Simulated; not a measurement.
# CH₅ClGeSi: one molecule under many settings

How do the results and run time of CH₅ClGeSi respond when the settings are drawn wide?

Computed with an electronic-structure code, Gaussian basis. Level: the settings change from run to run.

## (1) The molecule

The geometry comes from an earlier relaxation with PBE0-D4 in a triple-zeta def2 set; it is a stationary point, not always the lowest conformer.

SMILES `Cl[CH]1[SiH2][GeH2]1`, 9 atoms, charge 0, spin multiplicity 1.

Atoms are counted from 1 here; the program's logs count them from 0.

Bond lengths: Cl1–C2 1.763 Å, C2–Si3 1.890 Å, C2–Ge4 2.013 Å, C2–H5 1.088 Å, Si3–Ge4 2.309 Å, Si3–H6 1.483 Å, Si3–H7 1.479 Å, Ge4–H8 1.529 Å, Ge4–H9 1.527 Å. Angles: Cl1–C2–Si3 120.6°, Cl1–C2–Ge4 121.1°, Cl1–C2–H5 110.3°, Si3–C2–Ge4 72.5°, Si3–C2–H5 115.5°, Ge4–C2–H5 112.4°, C2–Si3–Ge4 56.2°, C2–Si3–H6 117.8°, C2–Si3–H7 114.7°, Ge4–Si3–H6 124.8°, Ge4–Si3–H7 116.9°, H6–Si3–H7 113.7°, C2–Ge4–Si3 51.3°, C2–Ge4–H8 114.2°, C2–Ge4–H9 114.1°, Si3–Ge4–H8 125.0°, Si3–Ge4–H9 119.0°, H8–Ge4–H9 114.8°.

## (2) r2SCAN50/6-31G

Set apart from the defaults: atoms shaken by 0.15 Å, finite nuclei, D3(BJ) with three-body dispersion, high accuracy, the search for lower states set to light.

The input, in.yaml:

```yaml
crystal:
  periodic: [false, false, false]
  atoms:
    - {symbol: Cl, position_ang: [-2.125585, 0.602208, 0.404318]}
    - {symbol: C, position_ang: [-1.050230, 0.360422, -0.140759]}
    - {symbol: Si, position_ang: [1.216808, 0.896506, 0.548762]}
    - {symbol: Ge, position_ang: [0.175225, -1.123495, -0.194086]}
    - {symbol: H, position_ang: [-0.795084, 0.838941, -1.306007]}
    - {symbol: H, position_ang: [1.918888, 1.798011, -0.574251]}
    - {symbol: H, position_ang: [1.052439, 1.065681, 2.097627]}
    - {symbol: H, position_ang: [0.592649, -1.930045, -1.649407]}
    - {symbol: H, position_ang: [-0.370118, -1.910979, 1.062323]}
basis:
  gaussian: {orbitals: 6-31G, nuclear_model: gaussian}
hamiltonian: {xc: {name: r2SCAN50}, dispersion: d3bjatm}
accuracy: high
scf: {lower_state_search: light}
output: {forces: true}
```

Run with:

```bash
dft run in.yaml --threads 4 --pin off --events-out ev --progress --plain --max-ram 10444MiB
```

What it wrote:

```text
Functional definition: r2SCAN50
  name "r2SCAN50"
  cite "Bursch, Neugebauer, Ehlert & Grimme, J. Chem. Phys. 156, 134105 (2022) doi:10.1063/5.0086040"
  cite "Furness, Kaplan, Ning, Perdew & Sun, J. Phys. Chem. Lett. 11, 8208 (2020) doi:10.1021/acs.jpclett.0c02405"
  cite "Furness, Kaplan, Ning, Perdew & Sun, J. Phys. Chem. Lett. 11, 9248 (2020) doi:10.1021/acs.jpclett.0c03077"
  parent r2scan
  parameter a = 0.5
  parameter k0 = 0.174
  parameter k1 = 0.065
  parameter a1 = 4.9479
  exchange = (1 - a)*r2scan_x(k0 = k0, k1 = k1, a1 = a1) + a*exact_x
  correlation = r2scan_c
1659 factors; integrals over basis functions are off by at most 4.9e-9 eV
mean field evaluation 1: about -78005.1672 eV, gradient 2.4e1 eV
mean field evaluation 2: about -78004.6292 eV, gradient 2.7e1 eV
mean field evaluation 4: about -78006.6906 eV, gradient 1.4e0 eV
mean field evaluation 8: about -78007.0735 eV, gradient 1.7e-1 eV
mean field evaluation 16: about -78007.0737 eV, gradient 3.7e-4 eV
mean field -78007.07365523 eV, -2866.7070817360 hartree, gradient 7.5e-9 eV, S^2 0.000000; 0 other end points of the search recorded, 0 dependent functions left out
the calculation of the forces begins
reference -78007.07365578 eV, -2866.7070817563 hartree; 37, 37 occupied and 37, 37 virtual orbitals, 1659 factors
Total energy: -78007.17422226 eV, -2866.7107775064 hartree
Atom 0 at    -2.125585     0.602208     0.404318 Å, force   -49.217467    10.941199    25.508985 eV/Å
Atom 1 at    -1.050230     0.360422    -0.140759 Å, force    51.039088    -8.956635   -29.222999 eV/Å
Atom 2 at     1.216808     0.896506     0.548762 Å, force    -1.609675    -0.304577    -0.738514 eV/Å
Atom 3 at     0.175225    -1.123495    -0.194086 Å, force     0.396318    -0.741972    -0.288171 eV/Å
Atom 4 at    -0.795084     0.838941    -1.306007 Å, force    -0.598183    -1.090578     3.124812 eV/Å
Atom 5 at     1.918888     1.798011    -0.574251 Å, force    -0.610616    -0.688885     1.566699 eV/Å
Atom 6 at     1.052439     1.065681     2.097627 Å, force     0.625209     0.173792    -1.234950 eV/Å
Atom 7 at     0.592649    -1.930045    -1.649407 Å, force    -0.641018     0.896963     1.915683 eV/Å
Atom 8 at    -0.370118    -1.910979     1.062323 Å, force     0.616345    -0.229309    -0.631544 eV/Å
Dipole moment:    -0.047820    -0.018619    -0.093676 e Å
```

Wall time 7.5 s (4 threads of Arm Neoverse V2, shared host); peak memory 0.35 GiB.

Largest force 59.491 eV/Å, dipole 0.51 D.

## (3) BLYP/cc-pVDZ

This run has coordinates scaled by 1.12.

The input, in.yaml:

```yaml
crystal:
  periodic: [false, false, false]
  atoms:
    - {symbol: Cl, position_ang: [-2.550930, 0.659581, 0.732989]}
    - {symbol: C, position_ang: [-0.916416, 0.423862, -0.350032]}
    - {symbol: Si, position_ang: [0.976583, 0.972138, 0.423184]}
    - {symbol: Ge, position_ang: [0.322822, -1.452564, -0.195654]}
    - {symbol: H, position_ang: [-1.125201, 0.747793, -1.505983]}
    - {symbol: H, position_ang: [1.936601, 1.960577, -0.504220]}
    - {symbol: H, position_ang: [0.981044, 1.359082, 2.034387]}
    - {symbol: H, position_ang: [0.651264, -2.204412, -1.699271]}
    - {symbol: H, position_ang: [-0.176647, -2.518026, 1.045560]}
basis:
  gaussian: {orbitals: cc-pVDZ}
hamiltonian: {xc: {name: BLYP}}
```

Same command.

What it wrote:

```text
Functional definition: BLYP
  name "BLYP"
  cite "Becke, Phys. Rev. A 38, 3098 (1988) doi:10.1103/PhysRevA.38.3098"
  cite "Lee, Yang & Parr, Phys. Rev. B 37, 785 (1988) doi:10.1103/PhysRevB.37.785"
  parameter beta = 0.0042
  parameter a = 0.04918
  parameter b = 0.132
  parameter c = 0.2533
  parameter d = 0.349
  exchange = b88_x(beta = beta)
  correlation = lyp_c(a = a, b = b, c = c, d = d)
1347 factors; their error is unknown
mean field evaluation 1: about -78028.1155 eV, gradient 4.5e1 eV
mean field evaluation 2: about -78002.1880 eV, gradient 8.8e1 eV
mean field evaluation 4: about -78033.3714 eV, gradient 8.0e0 eV
mean field evaluation 8: about -78033.6297 eV, gradient 1.8e-1 eV
mean field evaluation 16: about -78033.5888 eV, gradient 1.6e-4 eV
mean field -78033.58883648 eV, -2867.6814966742 hartree, gradient 2.1e-5 eV, S^2 0.000000; 0 other end points of the search recorded, 0 dependent functions left out
reference -78033.58923185 eV, -2867.6815112038 hartree; 37, 37 occupied and 65, 65 virtual orbitals, 1347 factors
Total energy: -78033.58923185 eV, -2867.6815112038 hartree
```

It took 0.9 s on 4 threads of Arm Neoverse V2, shared host.

## (4) revPBE0/x2c-TZVPPall

This run has unrestricted orbitals, a grid of angular degree 23.

The input, in.yaml:

```yaml
crystal:
  periodic: [false, false, false]
  atoms:
    - {symbol: Cl, position_ang: [-2.277616, 0.588912, 0.654455]}
    - {symbol: C, position_ang: [-0.818229, 0.378449, -0.312529]}
    - {symbol: Si, position_ang: [0.871949, 0.867980, 0.377843]}
    - {symbol: Ge, position_ang: [0.288234, -1.296932, -0.174691]}
    - {symbol: H, position_ang: [-1.004644, 0.667672, -1.344628]}
    - {symbol: H, position_ang: [1.729108, 1.750515, -0.450197]}
    - {symbol: H, position_ang: [0.875932, 1.213466, 1.816417]}
    - {symbol: H, position_ang: [0.581485, -1.968225, -1.517207]}
    - {symbol: H, position_ang: [-0.157721, -2.248238, 0.933536]}
basis:
  gaussian: {orbitals: x2c-TZVPPall, final_grid: {core_spheres: 8, valence_spheres: 7, degree: 23}}
magnetization: {spin_polarized: true, initial_magnetization: 0}
hamiltonian: {xc: {name: revPBE0}}
output: {forces: true}
```

Launched as before.

What it wrote:

```text
Functional definition: revPBE0
  name "revPBE0"
  cite "Zhang & Yang, Phys. Rev. Lett. 80, 890 (1998) doi:10.1103/PhysRevLett.80.890"
  cite "Adamo & Barone, J. Chem. Phys. 110, 6158 (1999) doi:10.1063/1.478522"
  cite "Perdew, Burke & Ernzerhof, Phys. Rev. Lett. 77, 3865 (1996) doi:10.1103/PhysRevLett.77.3865"
  parameter a = 0.25
  parameter kappa = 1.245
  parameter beta = 0.06672455060314922
  exchange = (1 - a)*pbe_x(kappa = kappa, mu = beta*pi^2/3) + a*exact_x
  correlation = pbe_c(beta = beta)
1503 factors; their error is unknown
mean field evaluation 1: about -78673.4314 eV, gradient 3.2e1 eV
mean field evaluation 2: about -78665.9856 eV, gradient 4.8e1 eV
mean field evaluation 4: about -78677.7441 eV, gradient 1.7e0 eV
mean field evaluation 8: about -78677.7494 eV, gradient 2.0e-2 eV
mean field evaluation 16: about -78677.9323 eV, gradient 7.0e-5 eV
mean field -78677.93228325 eV, -2891.3606815914 hartree, gradient 7.0e-5 eV, S^2 0.000000; 0 other end points of the search recorded, 0 dependent functions left out
the calculation of the forces begins
reference -78677.93232035 eV, -2891.3606829548 hartree; 37, 37 occupied and 196, 196 virtual orbitals, 1503 factors
Total energy: -78677.93232035 eV, -2891.3606829548 hartree
Relativity: scalar
Atom 0 at    -2.277616     0.588912     0.654455 Å, force    -0.148769     0.028567     0.070259 eV/Å
Atom 1 at    -0.818229     0.378449    -0.312529 Å, force    -0.014296     0.016519    -0.108794 eV/Å
Atom 2 at     0.871949     0.867980     0.377843 Å, force     0.079711    -0.003145     0.023004 eV/Å
Atom 3 at     0.288234    -1.296932    -0.174691 Å, force     0.050988    -0.111581    -0.002965 eV/Å
Atom 4 at    -1.004644     0.667672    -1.344628 Å, force    -0.000594    -0.012295     0.009382 eV/Å
Atom 5 at     1.729108     1.750515    -0.450197 Å, force     0.017432     0.019325    -0.000133 eV/Å
Atom 6 at     0.875932     1.213466     1.816417 Å, force     0.013908     0.011834     0.010750 eV/Å
Atom 7 at     0.581485    -1.968225    -1.517207 Å, force    -0.018229     0.018456     0.060226 eV/Å
Atom 8 at    -0.157721    -2.248238     0.933536 Å, force     0.019850     0.032320    -0.061729 eV/Å
Dipole moment:     0.322916    -0.050161    -0.169572 e Å
```

It took 5.5 s on 4 threads of Arm Neoverse V2, shared host; peak memory 0.92 GiB.

Largest force 0.167 eV/Å, dipole 1.77 D, ⟨S²⟩ 0.000.

## (5) wB97/def2-SVPD

Set apart from the defaults: coordinates scaled by 0.92, finite nuclei, relativity set to none, the search for lower states set to off.

The input, in.yaml:

```yaml
crystal:
  periodic: [false, false, false]
  atoms:
    - {symbol: Cl, position_ang: [-2.095407, 0.541799, 0.602098]}
    - {symbol: C, position_ang: [-0.752770, 0.348173, -0.287526]}
    - {symbol: Si, position_ang: [0.802193, 0.798542, 0.347616]}
    - {symbol: Ge, position_ang: [0.265176, -1.193177, -0.160716]}
    - {symbol: H, position_ang: [-0.924273, 0.614259, -1.237058]}
    - {symbol: H, position_ang: [1.590779, 1.610474, -0.414181]}
    - {symbol: H, position_ang: [0.805857, 1.116389, 1.671104]}
    - {symbol: H, position_ang: [0.534967, -1.810767, -1.395830]}
    - {symbol: H, position_ang: [-0.145103, -2.068379, 0.858853]}
basis:
  gaussian: {orbitals: def2-SVPD, nuclear_model: gaussian}
hamiltonian: {xc: {name: wB97}, pseudopotentials: {relativity: none}}
scf: {lower_state_search: off}
output: {forces: true}
```

Same command.

What it wrote:

```text
Functional definition: wB97
  name "wB97"
  cite "Chai & Head-Gordon, J. Chem. Phys. 128, 084106 (2008) doi:10.1063/1.2834918"
  cite "Becke, J. Chem. Phys. 107, 8554 (1997) doi:10.1063/1.475007"
  parameter omega = 0.4/bohr
  parameter cx1 = 1.13116
  parameter cx2 = -2.74915
  parameter cx3 = 12.0900
  parameter cx4 = -5.71642
  parameter css1 = -2.55352
  parameter css2 = 11.8926
  parameter css3 = -26.9452
  parameter css4 = 17.0927
  parameter cos1 = 3.99051
  parameter cos2 = -17.0066
  parameter cos3 = 1.07292
  parameter cos4 = 8.88211
  # The coefficients of nought are those of the uniform gas.
  exchange = spin_sum(e_x_unif_sr(omega)*poly(b97_u_x, 1, cx1, cx2, cx3, cx4)) + exact_x_lr(omega)
  correlation = spin_sum(e_c_pw_same_spin*poly(b97_u_same, 1, css1, css2, css3, css4))
      + integral(e_c_pw_opposite_spin*poly(b97_u_opposite, 1, cos1, cos2, cos3, cos4))
these checks for a lower state are left out or cut short: stability, starts, cluster_reference, orbital_swaps, neighbouring_geometries, increment
1402 factors; their error is unknown
626 factors; integrals over basis functions are off by at most 2.7e-5 eV
mean field evaluation 1: about -78021.5957 eV, gradient 2.7e1 eV
mean field evaluation 2: about -78022.4092 eV, gradient 2.2e1 eV
mean field evaluation 4: about -78023.1961 eV, gradient 6.9e-1 eV
mean field evaluation 8: about -78023.1539 eV, gradient 1.4e-1 eV
mean field evaluation 16: about -78023.1539 eV, gradient 4.4e-5 eV
mean field -78023.15391260 eV, -2867.2980202949 hartree, gradient 3.9e-6 eV, S^2 0.000000; 0 other end points of the search recorded, 0 dependent functions left out
the calculation of the forces begins
reference -78023.15390031 eV, -2867.2980198432 hartree; 37, 37 occupied and 112, 112 virtual orbitals, 1402 factors
Total energy: -78023.15390031 eV, -2867.2980198432 hartree
Atom 0 at    -2.095407     0.541799     0.602098 Å, force    -4.420887     0.624067     2.844959 eV/Å
Atom 1 at    -0.752770     0.348173    -0.287526 Å, force    -0.471729    -0.309408     0.052921 eV/Å
Atom 2 at     0.802193     0.798542     0.347616 Å, force     2.687729     1.158751     0.664814 eV/Å
Atom 3 at     0.265176    -1.193177    -0.160716 Å, force     1.286007    -2.225445    -0.202245 eV/Å
Atom 4 at    -0.924273     0.614259    -1.237058 Å, force    -0.545639     1.143413    -4.295812 eV/Å
Atom 5 at     1.590779     1.610474    -0.414181 Å, force     1.766915     1.777765    -1.704896 eV/Å
Atom 6 at     0.805857     1.116389     1.671104 Å, force    -0.034135     0.714287     3.011993 eV/Å
Atom 7 at     0.534967    -1.810767    -1.395830 Å, force     0.558789    -1.185743    -2.383262 eV/Å
Atom 8 at    -0.145103    -2.068379     0.858853 Å, force    -0.827051    -1.697688     2.011528 eV/Å
Dipole moment:     0.284142    -0.045290    -0.192764 e Å
Checks for a lower state left out: stability, starts, cluster_reference, orbital_swaps, neighbouring_geometries, increment
```

Wall time 3.2 s (4 threads of Arm Neoverse V2, shared host); peak memory 0.31 GiB.

Largest force 5.294 eV/Å, dipole 1.66 D.

## (6) SVWN5/def2-mTZVP

Set apart from the defaults: atoms shaken by 0.15 Å, density fitting with cc-pVTZ-jkfit, the search for lower states set to light.

The input, in.yaml:

```yaml
crystal:
  periodic: [false, false, false]
  atoms:
    - {symbol: Cl, position_ang: [-2.513737, 0.554630, 0.358015]}
    - {symbol: C, position_ang: [-0.547509, 0.425435, -0.400617]}
    - {symbol: Si, position_ang: [0.966622, 0.653295, 0.444923]}
    - {symbol: Ge, position_ang: [0.483924, -1.355039, 0.019404]}
    - {symbol: H, position_ang: [-0.871910, 0.712796, -1.342229]}
    - {symbol: H, position_ang: [1.692296, 1.443786, -0.474348]}
    - {symbol: H, position_ang: [1.070423, 1.187517, 1.554279]}
    - {symbol: H, position_ang: [0.489522, -2.025358, -1.736134]}
    - {symbol: H, position_ang: [-0.109498, -2.355820, 1.126419]}
basis:
  gaussian: {orbitals: def2-mTZVP, fitting: {mean_field: cc-pVTZ-jkfit}}
hamiltonian: {xc: {name: SVWN5}}
scf: {lower_state_search: light}
output: {forces: true}
```

Same command.

What it wrote:

```text
Functional definition: SVWN5
  name "SVWN5"
  cite "Dirac, Proc. Camb. Phil. Soc. 26, 376 (1930) doi:10.1017/S0305004100016108"
  cite "Slater, Phys. Rev. 81, 385 (1951) doi:10.1103/PhysRev.81.385"
  cite "Vosko, Wilk & Nusair, Can. J. Phys. 58, 1200 (1980) doi:10.1139/p80-159"
  exchange = slater_x
  correlation = vwn5_c
678 factors; integrals over basis functions are off by at most 1.6e-1 eV
mean field evaluation 1: about -77851.9238 eV, gradient 7.6e1 eV
mean field evaluation 2: about -77769.0844 eV, gradient 1.4e2 eV
mean field evaluation 4: about -77863.8430 eV, gradient 1.8e1 eV
mean field evaluation 8: about -77864.9818 eV, gradient 2.2e-1 eV
mean field evaluation 16: about -77864.9818 eV, gradient 7.1e-5 eV
mean field -77864.98177786 eV, -2861.4853015562 hartree, gradient 7.1e-5 eV, S^2 0.000000; 0 other end points of the search recorded, 0 dependent functions left out
the calculation of the forces begins
reference -77864.98181862 eV, -2861.4853030542 hartree; 37, 37 occupied and 77, 77 virtual orbitals, 678 factors
Total energy: -77864.98181862 eV, -2861.4853030542 hartree
Atom 0 at    -2.513737     0.554630     0.358015 Å, force     2.464525    -0.115492    -0.430730 eV/Å
Atom 1 at    -0.547509     0.425435    -0.400617 Å, force    -4.173018    -1.760539     2.591049 eV/Å
Atom 2 at     0.966622     0.653295     0.444923 Å, force     0.929656     0.150055    -4.981766 eV/Å
Atom 3 at     0.483924    -1.355039     0.019404 Å, force    -1.605487    -3.936721    -3.224249 eV/Å
Atom 4 at    -0.871910     0.712796    -1.342229 Å, force    -0.026696     0.364894    -2.181486 eV/Å
Atom 5 at     1.692296     1.443786    -0.474348 Å, force     1.427958     0.714984    -1.136174 eV/Å
Atom 6 at     1.070423     1.187517     1.554279 Å, force     0.514494     3.129538     7.490158 eV/Å
Atom 7 at     0.489522    -2.025358    -1.736134 Å, force     0.330032     0.761888     2.667066 eV/Å
Atom 8 at    -0.109498    -2.355820     1.126419 Å, force     0.138536     0.691393    -0.793868 eV/Å
Dipole moment:     0.668698    -0.138657     0.017583 e Å
```

Wall time 0.65 s (4 threads of Arm Neoverse V2, shared host).

Largest force 8.134 eV/Å, dipole 3.28 D.

## (7) RPBE/ANO-RCC-VTZP

Set apart from the defaults: D3(BJ) with three-body dispersion.

The input, in.yaml:

```yaml
crystal:
  periodic: [false, false, false]
  atoms:
    - {symbol: Cl, position_ang: [-2.277616, 0.588912, 0.654455]}
    - {symbol: C, position_ang: [-0.818229, 0.378449, -0.312529]}
    - {symbol: Si, position_ang: [0.871949, 0.867980, 0.377843]}
    - {symbol: Ge, position_ang: [0.288234, -1.296932, -0.174691]}
    - {symbol: H, position_ang: [-1.004644, 0.667672, -1.344628]}
    - {symbol: H, position_ang: [1.729108, 1.750515, -0.450197]}
    - {symbol: H, position_ang: [0.875932, 1.213466, 1.816417]}
    - {symbol: H, position_ang: [0.581485, -1.968225, -1.517207]}
    - {symbol: H, position_ang: [-0.157721, -2.248238, 0.933536]}
basis:
  gaussian: {orbitals: ANO-RCC-VTZP}
hamiltonian: {xc: {name: RPBE}, dispersion: d3bjatm}
```

Launched as before.

What it wrote:

```text
Functional definition: RPBE
  name "RPBE"
  cite "Hammer, Hansen & Nørskov, Phys. Rev. B 59, 7413 (1999) doi:10.1103/PhysRevB.59.7413"
  cite "Perdew, Burke & Ernzerhof, Phys. Rev. Lett. 77, 3865 (1996) doi:10.1103/PhysRevLett.77.3865"
  parameter kappa = 0.804
  parameter beta = 0.06672455060314922
  exchange = rpbe_x(kappa = kappa, mu = beta*pi^2/3)
  correlation = pbe_c(beta = beta)
1619 factors; their error is unknown
mean field evaluation 1: about -78675.1343 eV, gradient 6.0e1 eV
mean field evaluation 2: about -78645.8113 eV, gradient 1.1e2 eV
mean field evaluation 4: about -78683.1010 eV, gradient 7.1e0 eV
mean field evaluation 8: about -78683.1655 eV, gradient 1.6e-1 eV
mean field evaluation 16: about -78683.1213 eV, gradient 3.2e-4 eV
mean field -78683.12125431 eV, -2891.5513727606 hartree, gradient 4.1e-5 eV, S^2 0.000000; 0 other end points of the search recorded, 0 dependent functions left out
reference -78683.12132752 eV, -2891.5513754513 hartree; 37, 37 occupied and 174, 174 virtual orbitals, 1619 factors
Total energy: -78684.70165528 eV, -2891.6094514251 hartree
Relativity: scalar
```

Wall time 4 s (4 threads of Arm Neoverse V2, shared host); peak memory 0.41 GiB.

## (8) PBE/STO-3G

in.yaml, as its differences from that of step 7:

```diff
@@ -13,3 +13,4 @@
 basis:
-  gaussian: {orbitals: ANO-RCC-VTZP}
-hamiltonian: {xc: {name: RPBE}, dispersion: d3bjatm}
+  gaussian: {orbitals: STO-3G}
+hamiltonian: {xc: {name: PBE}}
+output: {forces: true}
```

Same command.

What it wrote:

```text
Functional definition: PBE
  name "PBE"
  cite "Perdew, Burke & Ernzerhof, Phys. Rev. Lett. 77, 3865 (1996) doi:10.1103/PhysRevLett.77.3865"
  parent pbe
  parameter kappa = 0.804
  parameter beta = 0.06672455060314922
  exchange = pbe_x(kappa = kappa, mu = beta*pi^2/3)
  correlation = pbe_c(beta = beta)
512 factors; integrals over basis functions are off by at most 2.8e-5 eV
mean field evaluation 1: about -76774.1498 eV, gradient 4.8e2 eV
mean field evaluation 2: about -76731.0385 eV, gradient 1.3e2 eV
mean field evaluation 4: about -76864.0764 eV, gradient 1.2e2 eV
mean field evaluation 8: about -77106.2408 eV, gradient 6.1e1 eV
mean field evaluation 16: about -77122.2920 eV, gradient 5.6e-2 eV
mean field -77122.29202854 eV, -2834.1919566817 hartree, gradient 2.3e-5 eV, S^2 0.000000; 0 other end points of the search recorded, 0 dependent functions left out
the calculation of the forces begins
reference -77122.29205087 eV, -2834.1919575024 hartree; 37, 37 occupied and 9, 9 virtual orbitals, 512 factors
Total energy: -77122.29205087 eV, -2834.1919575024 hartree
Atom 0 at    -2.277616     0.588912     0.654455 Å, force    -2.020543     0.339813     1.164291 eV/Å
Atom 1 at    -0.818229     0.378449    -0.312529 Å, force     2.611648    -1.743445    -0.530158 eV/Å
Atom 2 at     0.871949     0.867980     0.377843 Å, force     0.073624    -1.047167    -0.040674 eV/Å
Atom 3 at     0.288234    -1.296932    -0.174691 Å, force    -0.285870     0.170047    -0.048991 eV/Å
Atom 4 at    -1.004644     0.667672    -1.344628 Å, force    -0.246560     0.298234    -0.645196 eV/Å
Atom 5 at     1.729108     1.750515    -0.450197 Å, force    -0.314128    -0.379412     0.299035 eV/Å
Atom 6 at     0.875932     1.213466     1.816417 Å, force     0.044957    -0.096280    -0.554658 eV/Å
Atom 7 at     0.581485    -1.968225    -1.517207 Å, force    -0.521116     1.026376     2.087506 eV/Å
Atom 8 at    -0.157721    -2.248238     0.933536 Å, force     0.657989     1.431834    -1.731154 eV/Å
Dipole moment:     0.561666    -0.038649    -0.168723 e Å
```

Run time: 0.7 s. Hardware: 4 threads of Arm Neoverse V2, shared host.

Largest force 3.185 eV/Å, dipole 2.82 D.

(Continued in part 2 of 2.)
